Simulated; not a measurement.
# GeC (singlet): wave-function methods side by side at distance Ge1–C2 = 5.287 Å, cc-pVTZ

Aim: climb from Hartree-Fock through coupled cluster and multireference methods for GeC (singlet) at one geometry and basis, and see what each rung misses.

Program: an electronic-structure code, Gaussian basis. Level of theory: cc-pVTZ, core rule «outside noble gas», up to 15 orbitals frozen. These are calculated values, not measurements.

Plan: UHF; CCSD(T) on RHF; CCSD(T) on UHF; BCCD(T) on RHF; CISD; CCSDT(Q) on RHF; CCSDT(Q) on UHF; CASSCF and NEVPT2, 2 electrons in 2 orbitals; CASSCF and NEVPT2, 8 electrons in 8 orbitals.

33 further runs of the same task are left out: 1 for a mislabelled method, 2 for a known fault of the program, 21 that didn't finish, 9 set aside as unsound or not needed.

## (1) The geometry

The geometry derives from a PBE0/def2-TZVP stationary point (not a proven minimum). One bond is set to the value named and the two fragments are kept rigid. No spin-orbit coupling is included. The filled d shell of Ge may be among the frozen orbitals whatever the setting's name suggests; the logs give the count.

2 atoms, charge 0, spin multiplicity 1.

Atoms are counted from 1 here; the program's logs count them from 0.

No contacts short enough for the rule that draws bonds.

Geometry (Å):

```mol
CGe
  3D, bonds by distance, orders not assigned

  2  0  0  0  0  0  0  0  0  0999 V2000
    0.0000    0.0000    0.0000 Ge  0  0
    0.0000    0.0000    5.2870 C   0  0
M  END
```

In the tables R marks a restricted determinant and U an unrestricted one; 'pair' is the active space of 2 electrons in 2 orbitals; 'valence' is the active space of 8 electrons in 8 orbitals; energies count from the table's Hartree-Fock row.

## (2) UHF

File in.yaml:

```yaml
crystal:
  periodic: [false, false, false]
  atoms:
    - {symbol: Ge, position_ang: [0.000000, 0.000000, 0.000000]}
    - {symbol: C, position_ang: [0.000000, 0.000000, 5.287000]}
basis:
  gaussian: {orbitals: cc-pVTZ}
magnetization: {spin_polarized: true, initial_magnetization: 0}
hamiltonian: {xc: hf}
output: {orbitals: {seedname: orbitals}}
```

The run is started by

```bash
dft run in.yaml --threads 1 --pin off --events-out ev --progress --plain --max-ram 2393MiB
```

Log (excerpt; [...] marks lines left out):

```text
Functional definition: HF
  name "HF"
  cite "Fock, Z. Phys. 61, 126 (1930) doi:10.1007/BF01340294"
  parent pbe
[...]
455 factors; integrals over basis functions are off by at most 8.0e-4 eV
[...]
mean field -57499.09731107 eV, -2113.0528518937 hartree, gradient 5.8e-6 eV, S^2 2.020014; 16 other end points of the search recorded, 0 dependent functions left out
reference -57499.09731107 eV, -2113.0528518937 hartree; 19, 19 occupied and 54, 54 virtual orbitals, 455 factors
Total energy: -57499.09731107 eV, -2113.0528518937 hartree
```

It took 19 s on 1 thread of Arm Neoverse V1, shared host.

From the report: ⟨S²⟩ of the determinant 2.020 (pure singlet: 0.00). The determinant is far from a pure spin state, so its energy mixes those of several spin states (harmless only where they are near-degenerate, as at dissociation).

The unrestricted solution breaks the spin symmetry, so the restricted determinant is unstable here.

## (3) CCSD(T) on RHF

File in.yaml:

```yaml
crystal:
  periodic: [false, false, false]
  atoms:
    - {symbol: Ge, position_ang: [0.000000, 0.000000, 0.000000]}
    - {symbol: C, position_ang: [0.000000, 0.000000, 5.287000]}
basis:
  gaussian: {orbitals: cc-pVTZ}
magnetization: {spin_polarized: false}
correlation: {method: ccsd_t, electrons: outside_noble_gas}
```

The command is unchanged.

Log (excerpt; [...] marks lines left out):

```text
Functional definition: HF
  name "HF"
  cite "Fock, Z. Phys. 61, 126 (1930) doi:10.1007/BF01340294"
  parent pbe
[...]
455 factors; integrals over basis functions are off by at most 8.0e-4 eV
[...]
mean field -57495.05686824 eV, -2112.9043683587 hartree, gradient 8.8e-6 eV, S^2 0.000000; 19 other end points of the search recorded, 0 dependent functions left out; unrestricted orbitals would lower it
[...]
determinant -57495.05686824 eV, -2112.9043683587 hartree, with singles and doubles -57500.85568446 eV, -2113.1174709239 hartree
determinant -57495.05555266 eV, -2112.9043200118 hartree, with singles and doubles -57500.72822759 eV, -2113.1127869704 hartree
determinant -57495.02515239 eV, -2112.9032028227 hartree, with singles and doubles -57500.71361224 eV, -2113.1122498661 hartree
determinant -57495.01391786 eV, -2112.9027899611 hartree, with singles and doubles -57500.69932952 eV, -2113.1117249861 hartree
[...]
determinant -57489.62513088 eV, -2112.7047556922 hartree, with singles and doubles -57499.28104133 eV, -2113.0596038563 hartree
determinant -57489.62513088 eV, -2112.7047556922 hartree, with singles and doubles -57501.90506924 eV, -2113.1560351032 hartree
unrestricted determinant -57499.09731105 eV, -2113.0528518933 hartree, S^2 2.0200
15 core orbitals not correlated: weight in the atoms' cores, before any rotation towards them, 1.000 or more for the frozen orbitals, at most 0.000 for the correlated occupied ones
reference -57489.62513088 eV, -2112.7047556922 hartree; 4, 4 occupied and 54, 54 virtual orbitals, 455 factors
second order -19.39821349 eV of doubles, -0.00000000 eV of singles
cycle   1  -8.32173885 eV  change    -1.5e0 eV  update   1.5e-1
[...]
cycle  30  -12.27993441 eV  change   -4.4e-6 eV  update   1.3e-6
perturbative correction -3.69458495 eV, -0.1357734926 hartree
WARN: the results are in doubt because among natural orbitals full CI differs from the method by +1.255 eV
Total energy: -57505.59965023 eV, -2113.2918084506 hartree
In doubt: among natural orbitals full CI differs from the method by +1.255 eV
```

Run time: 43 s. Hardware: 1 thread of Arm Neoverse V1, shared host.

From the report: correlation -15.9745 eV; T1 0.067; largest double amplitude 0.77. The program marks this result as in doubt; its last lines say why.

## (4) CCSD(T) on UHF

Changes to in.yaml since step 3:

```diff
@@ -7,3 +7,3 @@
   gaussian: {orbitals: cc-pVTZ}
-magnetization: {spin_polarized: false}
+magnetization: {spin_polarized: true, initial_magnetization: 0}
 correlation: {method: ccsd_t, electrons: outside_noble_gas}
```

Launched as before.

Log (excerpt; [...] marks lines left out):

```text
Functional definition: HF
  name "HF"
  cite "Fock, Z. Phys. 61, 126 (1930) doi:10.1007/BF01340294"
  parent pbe
[...]
455 factors; integrals over basis functions are off by at most 8.0e-4 eV
[...]
mean field -57499.09731107 eV, -2113.0528518937 hartree, gradient 2.0e-10 eV, S^2 2.020014; 41 other end points of the search recorded, 0 dependent functions left out
determinant -57499.09731107 eV, -2113.0528518937 hartree, with singles and doubles -57503.32954919 eV, -2113.2083837759 hartree
determinant -57499.09665383 eV, -2113.0528277407 hartree, with singles and doubles -57503.33002693 eV, -2113.2084013327 hartree
determinant -57499.09099699 eV, -2113.0526198557 hartree, with singles and doubles -57503.32650715 eV, -2113.2082719831 hartree
determinant -57499.08865924 eV, -2113.0525339449 hartree, with singles and doubles -57503.32437135 eV, -2113.2081934938 hartree
[...]
determinant -57499.09099699 eV, -2113.0526198557 hartree, with singles and doubles -57503.23586150 eV, -2113.2049408170 hartree
determinant -57499.08865924 eV, -2113.0525339449 hartree, with singles and doubles -57503.23376794 eV, -2113.2048638800 hartree
determinant -57499.08304106 eV, -2113.0523274808 hartree, with singles and doubles -57503.22714726 eV, -2113.2046205746 hartree
determinant -57495.05555266 eV, -2112.9043200118 hartree, with singles and doubles -57500.85452384 eV, -2113.1174282721 hartree
15 core orbitals not correlated: weight in the atoms' cores, before any rotation towards them, 1.000 or more for the frozen orbitals, at most 0.000 for the correlated occupied ones
reference -57499.09731107 eV, -2113.0528518937 hartree; 4, 4 occupied and 54, 54 virtual orbitals, 455 factors
second order -3.18582833 eV of doubles, -0.00000000 eV of singles
cycle   1  -4.14326038 eV  change   -4.7e-7 eV  update   1.3e-6
perturbative correction -0.10575504 eV, -0.0038864261 hartree
Total energy: -57503.34632649 eV, -2113.2090003303 hartree
```

Wall time 72 s (1 thread of Arm Neoverse V1, shared host).

From the report: ⟨S²⟩ of the determinant 2.020 (pure singlet: 0.00); correlation -4.2490 eV; T1 0.009; largest double amplitude 0.11. The determinant is far from a pure spin state, so its energy mixes those of several spin states (harmless only where they are near-degenerate, as at dissociation).

## (5) BCCD(T) on RHF

File in.yaml:

```yaml
crystal:
  periodic: [false, false, false]
  atoms:
    - {symbol: Ge, position_ang: [0.000000, 0.000000, 0.000000]}
    - {symbol: C, position_ang: [0.000000, 0.000000, 5.287000]}
basis:
  gaussian: {orbitals: cc-pVTZ}
magnetization: {spin_polarized: false}
correlation: {method: bccd_t, electrons: outside_noble_gas}
```

Launched as before.

Log (excerpt; [...] marks lines left out):

```text
Functional definition: HF
  name "HF"
  cite "Fock, Z. Phys. 61, 126 (1930) doi:10.1007/BF01340294"
  parent pbe
[...]
455 factors; integrals over basis functions are off by at most 8.0e-4 eV
[...]
mean field -57495.05686824 eV, -2112.9043683587 hartree, gradient 8.8e-6 eV, S^2 0.000000; 19 other end points of the search recorded, 0 dependent functions left out; unrestricted orbitals would lower it
[...]
determinant -57495.05686824 eV, -2112.9043683587 hartree, with singles and doubles -57500.85568446 eV, -2113.1174709239 hartree
determinant -57495.05555266 eV, -2112.9043200118 hartree, with singles and doubles -57500.72822759 eV, -2113.1127869704 hartree
determinant -57495.02515239 eV, -2112.9032028227 hartree, with singles and doubles -57500.71361224 eV, -2113.1122498661 hartree
determinant -57495.01391786 eV, -2112.9027899611 hartree, with singles and doubles -57500.69932952 eV, -2113.1117249861 hartree
[...]
determinant -57489.62513088 eV, -2112.7047556922 hartree, with singles and doubles -57499.28104133 eV, -2113.0596038563 hartree
determinant -57489.62513088 eV, -2112.7047556922 hartree, with singles and doubles -57501.90506924 eV, -2113.1560351032 hartree
unrestricted determinant -57499.09731105 eV, -2113.0528518933 hartree, S^2 2.0200
15 core orbitals not correlated: weight in the atoms' cores, before any rotation towards them, 1.000 or more for the frozen orbitals, at most 0.000 for the correlated occupied ones
reference -57489.62513088 eV, -2112.7047556922 hartree; 4, 4 occupied and 54, 54 virtual orbitals, 455 factors
second order -19.39821349 eV of doubles, -0.00000000 eV of singles
cycle   1  -8.43971280 eV  change    -1.6e0 eV  update   1.5e-1
[...]
cycle  32  -12.32704093 eV  change    2.4e-6 eV  update   1.3e-6
perturbative correction -3.64091215 eV, -0.1338010537 hartree
WARN: the results are in doubt because among natural orbitals full CI differs from the method by +1.016 eV
Total energy: -57505.59308396 eV, -2113.2915671445 hartree
In doubt: among natural orbitals full CI differs from the method by +1.016 eV
```

Run time: 44 s. Hardware: 1 thread of Arm Neoverse V1, shared host.

From the report: correlation -15.9680 eV; largest double amplitude 0.77. Mind the lines of doubt at the end of the log.

## (6) CISD

File in.yaml:

```yaml
crystal:
  periodic: [false, false, false]
  atoms:
    - {symbol: Ge, position_ang: [0.000000, 0.000000, 0.000000]}
    - {symbol: C, position_ang: [0.000000, 0.000000, 5.287000]}
basis:
  gaussian: {orbitals: cc-pVTZ}
correlation: {active_space: {ras: {orbitals: [4, 0, 54], electrons: 8, max_holes: 2, max_particles: 2}, fixed_orbitals: true}}
```

Launched as before.

Log (excerpt; [...] marks lines left out):

```text
Functional definition: HF
  name "HF"
  cite "Fock, Z. Phys. 61, 126 (1930) doi:10.1007/BF01340294"
  parent pbe
[...]
455 factors; integrals over basis functions are off by at most 8.0e-4 eV
[...]
mean field -57495.05686824 eV, -2112.9043683587 hartree, gradient 8.8e-6 eV, S^2 0.000000; 18 other end points of the search recorded, 0 dependent functions left out
reference -57495.05686824 eV, -2112.9043683587 hartree; 19, 19 occupied and 54, 54 virtual orbitals, 455 factors
state -57499.99274875 eV, -2113.0857586215 hartree
Total energy: -57499.99274875 eV, -2113.0857586215 hartree
```

It took 7 s on 1 thread of Arm Neoverse V1, shared host.

From the report: 17,363 determinants.

[end of part 1 of 2]
